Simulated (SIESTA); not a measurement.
Crystal: MoPd.

```xyz
2
Lattice="1.3877 0.8012 4.6448 -1.3877 0.8012 4.6448 0.0000 -1.6023 4.6448" Properties=species:S:1:pos:R:3 pbc="T T T"
Pd    0.0000    0.0000    6.9672
Mo    0.0000    0.0000    0.0000
```

The cell comes from a database or a generator and needn't be the stable form of this composition.

- Program: SIESTA 5.4.2
- Task: relaxation of cell and atoms
- Functional: PBEsol
- Potentials or basis: PseudoDojo 0.4 standard (PBEsol files)
- Basis: DZP (energy shift 0.003 Ry; two zetas on semicore shells)
- Grid cutoff: 800 Ry
- Energy shift: 0.003 Ry
- k mesh: 8 × 8 × 8
- Occupations: fermi-dirac, width 0.05 eV
- Spin: no spin polarisation

At the start: pressure -8.3 GPa; volume 15.49 Å³/atom.

Question: Where does the relaxation end?

Answer: Over 6 steps the energy falls by 15.1 meV/atom and the volume is 14.95 Å³/atom (-3.5 %); space group R-3m (No. 166, to 0.05 Å).

The path:
| step | energy change (eV) | largest force (eV/Å) | pressure (GPa) | volume (Å³) |
| --- | --- | --- | --- | --- |
| 1 | 0.0000 | 0.0000 | -8.31 | 30.98 |
| 2 | -0.0301 | 0.0000 | -0.18 | 29.93 |
| 3 | 0.0453 | 0.0000 | 15.97 | 28.29 |
| 4 | -0.0301 | 0.0000 | 0.01 | 29.90 |
| 5 | -0.0200 | 0.0000 | -0.10 | 29.97 |
| 6 | -0.0302 | 0.0000 | 0.00 | 29.91 |

Final structure:
```cif
data_structure
_symmetry_space_group_name_H-M 'P 1'
_symmetry_Int_Tables_number 1
_cell_length_a 4.8679
_cell_length_b 4.8679
_cell_length_c 4.8679
_cell_angle_alpha 32.678
_cell_angle_beta 32.678
_cell_angle_gamma 32.678
_cell_volume 29.91
loop_
_atom_site_label
_atom_site_type_symbol
_atom_site_fract_x
_atom_site_fract_y
_atom_site_fract_z
_atom_site_occupancy
Pd1 Pd 0.50000 0.50000 0.50000 1
Mo1 Mo 0.00000 0.00000 0.00000 1
```

Caveat: the basis of atomic orbitals isn't converged, which shifts pressures, moduli and gaps.

The PBEsol cell relaxation behind this (2 atoms in its input) needed 23 min (wall time) on one thread of Arm Neoverse V2. The command was `siesta MoPd.fdf > MoPd.out 2>&1`. The host was shared with other jobs, which can slow a run.
